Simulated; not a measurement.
# InH2+ (triplet): one geometry, many settings at distance In1–H2 = 1.553 Å

Aim: run InH2+ (triplet) at one geometry under a spread of methods and options, and see what each costs and gives.

The runs use an electronic-structure code, Gaussian basis; the settings change from run to run.

21 further runs of the same task are left out: 15 that didn't finish, 6 set aside as unsound or not needed.

**1. What is computed**

The geometry derives from a PBE0/def2-TZVP stationary point (not a proven minimum). One bond is set to the value named and the two fragments are kept rigid. No spin-orbit coupling is included. Elements past krypton take def2 core potentials.

3 atoms, charge 1, spin multiplicity 3.

Atoms are counted from 1 here; the program's logs count them from 0.

Bond lengths: In1–H2 1.553 Å, In1–H3 1.966 Å. Angles: H2–In1–H3 71.1°.

**2. MRCISD+Q(relaxed)(2,5)/def2-SVP**

The input, in.yaml:

```yaml
crystal:
  periodic: [false, false, false]
  atoms:
    - {symbol: In, position_ang: [0.000000, 0.002073, -0.024702]}
    - {symbol: H, position_ang: [0.000000, 0.905032, 1.238814]}
    - {symbol: H, position_ang: [0.000000, -1.141220, 1.575116]}
basis:
  gaussian: {orbitals: def2-SVP}
total_charge: 1
magnetization: {spin_polarized: false, initial_magnetization: 2}
correlation: {method: fic_mrcisd_q_relaxed, electrons: outside_noble_gas, active_space: {window: {electrons: 2, orbitals: 5}}}
```

The run is started by

```sh
$ dft run in.yaml --threads 1 --pin off --events-out ev --progress --plain --max-ram 2393MiB
```

The log of the run:

```text
Functional definition: HF
  name "HF"
  cite "Fock, Z. Phys. 61, 126 (1930) doi:10.1007/BF01340294"
  parent pbe
  exchange = exact_x
  correlation = 0
441 factors; integrals over basis functions are off by at most 5.3e-4 eV
mean field evaluation 1: about -5169.1558 eV, gradient 5.8e0 eV
mean field evaluation 2: about -5169.1784 eV, gradient 5.8e0 eV
mean field evaluation 4: about -5169.6445 eV, gradient 1.2e0 eV
mean field evaluation 8: about -5169.7036 eV, gradient 2.5e-1 eV
mean field -5169.70531778 eV, -189.9831662763 hartree, gradient 1.1e-6 eV, S^2 2.000000; 0 other end points of the search recorded, 0 dependent functions left out
reference -5169.70531778 eV, -189.9831662763 hartree; 12, 10 occupied and 24, 26 virtual orbitals, 441 factors
state -5169.72746778 eV, -189.9839802737 hartree
contracted CI cycle   1: correlation 0.00000000 eV, 0.0000000000 hartree, residual 7.30e0 eV
contracted CI cycle   2: correlation -1.15236133 eV, -0.0423484977 hartree, residual 1.76e0 eV
contracted CI cycle   3: correlation -1.24077522 eV, -0.0455976484 hartree, residual 8.02e-1 eV
contracted CI cycle   4: correlation -1.26144338 eV, -0.0463571891 hartree, residual 3.92e-1 eV
contracted CI cycle   5: correlation -1.26571024 eV, -0.0465139932 hartree, residual 1.63e-1 eV
contracted CI cycle   6: correlation -1.26637360 eV, -0.0465383716 hartree, residual 6.60e-2 eV
contracted CI cycle   7: correlation -1.26649232 eV, -0.0465427345 hartree, residual 2.68e-2 eV
contracted CI cycle   8: correlation -1.26651144 eV, -0.0465434368 hartree, residual 1.11e-2 eV
contracted CI cycle   9: correlation -1.26651471 eV, -0.0465435571 hartree, residual 3.96e-3 eV
contracted CI cycle  10: correlation -1.26651509 eV, -0.0465435710 hartree, residual 1.26e-3 eV
contracted CI cycle  11: correlation -1.26651513 eV, -0.0465435724 hartree, residual 4.06e-4 eV
state -5169.72746778 eV, -189.9839802737 hartree; corrected -5171.06828679 eV, -190.0332544635 hartree
WARN: 1 active orbitals are nearly empty or full. The corrections depend on them more than the energy does, and are more stable in an active space without them
Total energy: -5171.06828679 eV, -190.0332544635 hartree
```

It took 1.3 s on 1 thread of Arm Neoverse V2, shared host.

From the report: 17 determinants; active occupations 1.00, 1.00, 0.00, 0.00, 0.00. The report marks this result as in doubt.

**3. HF/def2-SVP**

The input, in.yaml:

```yaml
crystal:
  periodic: [false, false, false]
  atoms:
    - {symbol: In, position_ang: [0.000000, 0.002073, -0.024702]}
    - {symbol: H, position_ang: [0.000000, 0.905032, 1.238814]}
    - {symbol: H, position_ang: [0.000000, -1.141220, 1.575116]}
basis:
  gaussian: {orbitals: def2-SVP, point_charges: [{charge: 0.50, position_ang: [4.366, 0.596, -0.686]}]}
total_charge: 1
magnetization: {spin_polarized: true, initial_magnetization: 2}
hamiltonian: {xc: hf}
scf: {lower_state_search: full}
output: {forces: true, orbitals: {seedname: orbitals}}
```

The command is unchanged.

The log of the run:

```text
Functional definition: HF
  name "HF"
  cite "Fock, Z. Phys. 61, 126 (1930) doi:10.1007/BF01340294"
  parent pbe
  exchange = exact_x
  correlation = 0
441 factors; integrals over basis functions are off by at most 5.3e-4 eV
mean field evaluation 1: about -5167.6467 eV, gradient 6.5e0 eV
mean field evaluation 2: about -5167.6691 eV, gradient 6.5e0 eV
mean field evaluation 4: about -5168.2838 eV, gradient 8.2e-1 eV
mean field evaluation 8: about -5168.3047 eV, gradient 4.0e-3 eV
mean field evaluation 16: about -5157.4779 eV, gradient 2.1e1 eV
mean field evaluation 32: about -5168.2681 eV, gradient 5.4e-1 eV
mean field evaluation 64: about -5168.3047 eV, gradient 2.3e-5 eV
mean field -5168.30468610 eV, -189.9316940116 hartree, gradient 2.5e-5 eV, S^2 2.028055; 4 other end points of the search recorded, 0 dependent functions left out
the calculation of the forces begins
reference -5168.30468610 eV, -189.9316940116 hartree; 12, 10 occupied and 24, 26 virtual orbitals, 441 factors
Total energy: -5168.30468610 eV, -189.9316940116 hartree
Atom 0 at     0.000000     0.002073    -0.024702 Å, force    -0.302001    -1.747897    -3.765373 eV/Å
Atom 1 at     0.000000     0.905032     1.238814 Å, force    -0.012355     2.329236     3.086584 eV/Å
Atom 2 at     0.000000    -1.141220     1.575116 Å, force    -0.027671    -0.632557     0.744310 eV/Å
Dipole moment:    -0.102668    -0.113748     0.133163 e Å
```

Run time: 0.48 s. Hardware: 1 thread of Arm Neoverse V2, shared host.

From the report: ⟨S²⟩ of the determinant 2.028 (pure triplet: 2.00).

**4. HF/def2-TZVP**

The input, in.yaml:

```yaml
crystal:
  periodic: [false, false, false]
  atoms:
    - {symbol: In, position_ang: [0.000000, 0.002073, -0.024702]}
    - {symbol: H, position_ang: [0.000000, 0.905032, 1.238814]}
    - {symbol: H, position_ang: [0.000000, -1.141220, 1.575116]}
basis:
  gaussian: {orbitals: def2-TZVP}
total_charge: 1
magnetization: {spin_polarized: true, initial_magnetization: 2}
hamiltonian: {xc: hf}
scf: {lower_state_search: off}
output: {orbitals: {seedname: orbitals}}
```

Same command.

The log of the run:

```text
Functional definition: HF
  name "HF"
  cite "Fock, Z. Phys. 61, 126 (1930) doi:10.1007/BF01340294"
  parent pbe
  exchange = exact_x
  correlation = 0
these checks for a lower state are left out or cut short: stability, starts, cluster_reference, orbital_swaps, neighbouring_geometries, increment
632 factors; their error is unknown
mean field evaluation 1: about -5169.0693 eV, gradient 9.9e0 eV
mean field evaluation 2: about -5169.7281 eV, gradient 4.3e0 eV
mean field evaluation 4: about -5169.8949 eV, gradient 4.4e-1 eV
mean field evaluation 8: about -5169.9022 eV, gradient 1.2e-1 eV
mean field evaluation 16: about -5169.2788 eV, gradient 9.9e0 eV
mean field -5170.10901544 eV, -189.9980018918 hartree, gradient 2.8e-6 eV, S^2 2.029300; 0 other end points of the search recorded, 0 dependent functions left out
reference -5170.10901544 eV, -189.9980018918 hartree; 12, 10 occupied and 50, 52 virtual orbitals, 632 factors
Total energy: -5170.10901544 eV, -189.9980018918 hartree
Checks for a lower state left out: stability, starts, cluster_reference, orbital_swaps, neighbouring_geometries, increment
```

It took 0.27 s on 1 thread of Arm Neoverse V2, shared host.

From the report: ⟨S²⟩ of the determinant 2.029 (pure triplet: 2.00).

**5. CCSD on UHF/def2-mTZVP**

in.yaml, as its differences from that of step 4:

```diff
@@ -7,7 +7,8 @@
 basis:
-  gaussian: {orbitals: def2-TZVP}
+  gaussian: {orbitals: def2-mTZVP, fitting: {mean_field: def2-universal-jkfit}}
 total_charge: 1
 magnetization: {spin_polarized: true, initial_magnetization: 2}
-hamiltonian: {xc: hf}
+correlation: {method: ccsd, electrons: valence}
+accuracy: high
 scf: {lower_state_search: off}
-output: {orbitals: {seedname: orbitals}}
+output: {forces: true}
```

Same command.

The log of the run:

```text
Functional definition: HF
  name "HF"
  cite "Fock, Z. Phys. 61, 126 (1930) doi:10.1007/BF01340294"
  parent pbe
  exchange = exact_x
  correlation = 0
these checks for a lower state are left out or cut short: starts, cluster_reference, orbital_swaps, neighbouring_geometries, increment
254 factors; integrals over basis functions are off by at most 9.1e-1 eV
mean field evaluation 1: about -5169.2668 eV, gradient 6.6e0 eV
mean field evaluation 2: about -5169.8044 eV, gradient 2.6e0 eV
mean field evaluation 4: about -5169.9431 eV, gradient 3.9e-1 eV
mean field evaluation 8: about -5169.9492 eV, gradient 1.4e-8 eV
mean field -5169.94923453 eV, -189.9921300517 hartree, gradient 1.4e-8 eV, S^2 2.029688; 0 other end points of the search recorded, 0 dependent functions left out
4 core orbitals not correlated: weight in the atoms' cores, before any rotation towards them, 1.000 or more for the frozen orbitals, at most 0.000 for the correlated occupied ones
reference -5169.94923453 eV, -189.9921300517 hartree; 8, 6 occupied and 30, 32 virtual orbitals, 254 factors
second order -2.23145609 eV of doubles, -0.00000000 eV of singles
cycle   1  -2.41183073 eV  change   -1.8e-1 eV  update   5.8e-2
cycle   2  -2.58151003 eV  change   -1.7e-1 eV  update   2.8e-2
cycle   3  -2.61872934 eV  change   -3.7e-2 eV  update   1.2e-2
cycle   4  -2.62146144 eV  change   -2.7e-3 eV  update   5.3e-3
cycle   5  -2.62458219 eV  change   -3.1e-3 eV  update   2.2e-3
cycle   6  -2.62436066 eV  change    2.2e-4 eV  update   7.5e-4
cycle   7  -2.62455606 eV  change   -2.0e-4 eV  update   2.6e-4
cycle   8  -2.62463023 eV  change   -7.4e-5 eV  update   8.1e-5
cycle   9  -2.62459924 eV  change    3.1e-5 eV  update   2.6e-5
cycle  10  -2.62461168 eV  change   -1.2e-5 eV  update   7.9e-6
cycle  11  -2.62461129 eV  change    3.9e-7 eV  update   2.4e-6
cycle  12  -2.62461227 eV  change   -9.8e-7 eV  update   7.9e-7
cycle  13  -2.62461164 eV  change    6.3e-7 eV  update   2.7e-7
cycle  14  -2.62461163 eV  change    1.5e-8 eV  update   8.7e-8
cycle  15  -2.62461166 eV  change   -3.7e-8 eV  update   4.0e-8
cycle  16  -2.62461168 eV  change   -2.0e-8 eV  update   2.2e-8
cycle  17  -2.62461173 eV  change   -4.6e-8 eV  update   4.0e-8
cycle  18  -2.62461173 eV  change   -2.1e-9 eV  update   1.5e-8
cycle  19  -2.62461174 eV  change   -3.1e-9 eV  update   4.6e-9
cycle  20  -2.62461173 eV  change    1.6e-9 eV  update   1.5e-9
cycle  21  -2.62461173 eV  change   6.5e-10 eV  update  5.6e-10
the calculation of the forces begins
Total energy: -5172.57384627 eV, -190.0885827538 hartree
Atom 0 at     0.000000     0.002073    -0.024702 Å, force    -0.000000    -2.017087    -3.761363 eV/Å
Atom 1 at     0.000000     0.905032     1.238814 Å, force     0.000000     2.470920     3.272488 eV/Å
Atom 2 at     0.000000    -1.141220     1.575116 Å, force    -0.000000    -0.453833     0.488874 eV/Å
Dipole moment:    -0.000000    -0.053995     0.135374 e Å
Checks for a lower state left out: starts, cluster_reference, orbital_swaps, neighbouring_geometries, increment
```

Run time: 2.6 s. Hardware: 1 thread of Arm Neoverse V2, shared host.

From the report: ⟨S²⟩ of the determinant 2.030 (pure triplet: 2.00); correlation -2.6246 eV; T1 0.016; largest double amplitude 0.07.

**6. CCSD(T) on ROHF/def2-TZVP**

The input, in.yaml:

```yaml
crystal:
  periodic: [false, false, false]
  atoms:
    - {symbol: In, position_ang: [0.000000, 0.002073, -0.024702]}
    - {symbol: H, position_ang: [0.000000, 0.905032, 1.238814]}
    - {symbol: H, position_ang: [0.000000, -1.141220, 1.575116]}
basis:
  gaussian: {orbitals: def2-TZVP}
total_charge: 1
magnetization: {spin_polarized: false, initial_magnetization: 2}
correlation: {method: ccsd_t, electrons: outside_noble_gas}
output: {forces: true}
```

Launched as before.

The log of the run:

```text
Functional definition: HF
  name "HF"
  cite "Fock, Z. Phys. 61, 126 (1930) doi:10.1007/BF01340294"
  parent pbe
  exchange = exact_x
  correlation = 0
589 factors; integrals over basis functions are off by at most 9.7e-4 eV
mean field evaluation 1: about -5169.2159 eV, gradient 1.1e1 eV
mean field evaluation 2: about -5169.2178 eV, gradient 1.1e1 eV
mean field evaluation 4: about -5169.8065 eV, gradient 1.6e0 eV
mean field evaluation 8: about -5169.9016 eV, gradient 1.3e-1 eV
mean field evaluation 16: about -5169.8057 eV, gradient 1.6e0 eV
mean field -5169.90173272 eV, -189.9903843922 hartree, gradient 1.8e-6 eV, S^2 2.000000; 0 other end points of the search recorded, 0 dependent functions left out
mean field evaluation 32: about -5170.1092 eV, gradient 2.0e-4 eV
9 core orbitals not correlated: weight in the atoms' cores, before any rotation towards them, 0.992 or more for the frozen orbitals, at most 0.006 for the correlated occupied ones
reference -5169.90173272 eV, -189.9903843922 hartree; 3, 1 occupied and 50, 52 virtual orbitals, 589 factors
second order -0.94124425 eV of doubles, -0.08217048 eV of singles
cycle   1  -1.23913295 eV  change   -2.1e-1 eV  update   5.0e-2
cycle   2  -1.37638439 eV  change   -1.4e-1 eV  update   2.9e-2
cycle   3  -1.39782347 eV  change   -2.1e-2 eV  update   1.3e-2
cycle   4  -1.40216510 eV  change   -4.3e-3 eV  update   3.7e-3
cycle   5  -1.40317048 eV  change   -1.0e-3 eV  update   1.7e-3
cycle   6  -1.40340752 eV  change   -2.4e-4 eV  update   6.0e-4
cycle   7  -1.40369453 eV  change   -2.9e-4 eV  update   1.9e-4
cycle   8  -1.40364500 eV  change    5.0e-5 eV  update   6.1e-5
cycle   9  -1.40364371 eV  change    1.3e-6 eV  update   2.3e-5
cycle  10  -1.40365324 eV  change   -9.5e-6 eV  update   7.2e-6
cycle  11  -1.40365368 eV  change   -4.4e-7 eV  update   2.2e-6
cycle  12  -1.40365284 eV  change    8.4e-7 eV  update   5.7e-7
perturbative correction -0.02541810 eV, -0.0009340979 hartree
the calculation of the forces begins
Total energy: -5171.33080367 eV, -190.0429017808 hartree
Atom 0 at     0.000000     0.002073    -0.024702 Å, force     0.000000    -1.992877    -3.762284 eV/Å
Atom 1 at     0.000000     0.905032     1.238814 Å, force    -0.000000     2.339821     3.275621 eV/Å
Atom 2 at     0.000000    -1.141220     1.575116 Å, force     0.000000    -0.346944     0.486663 eV/Å
Dipole moment:     0.000000    -0.073983     0.120997 e Å
```

Wall time 3.8 s (1 thread of Arm Neoverse V2, shared host).

From the report: correlation -1.4291 eV; T1 0.049; largest double amplitude 0.07.

(Continued in part 2 of 2.)
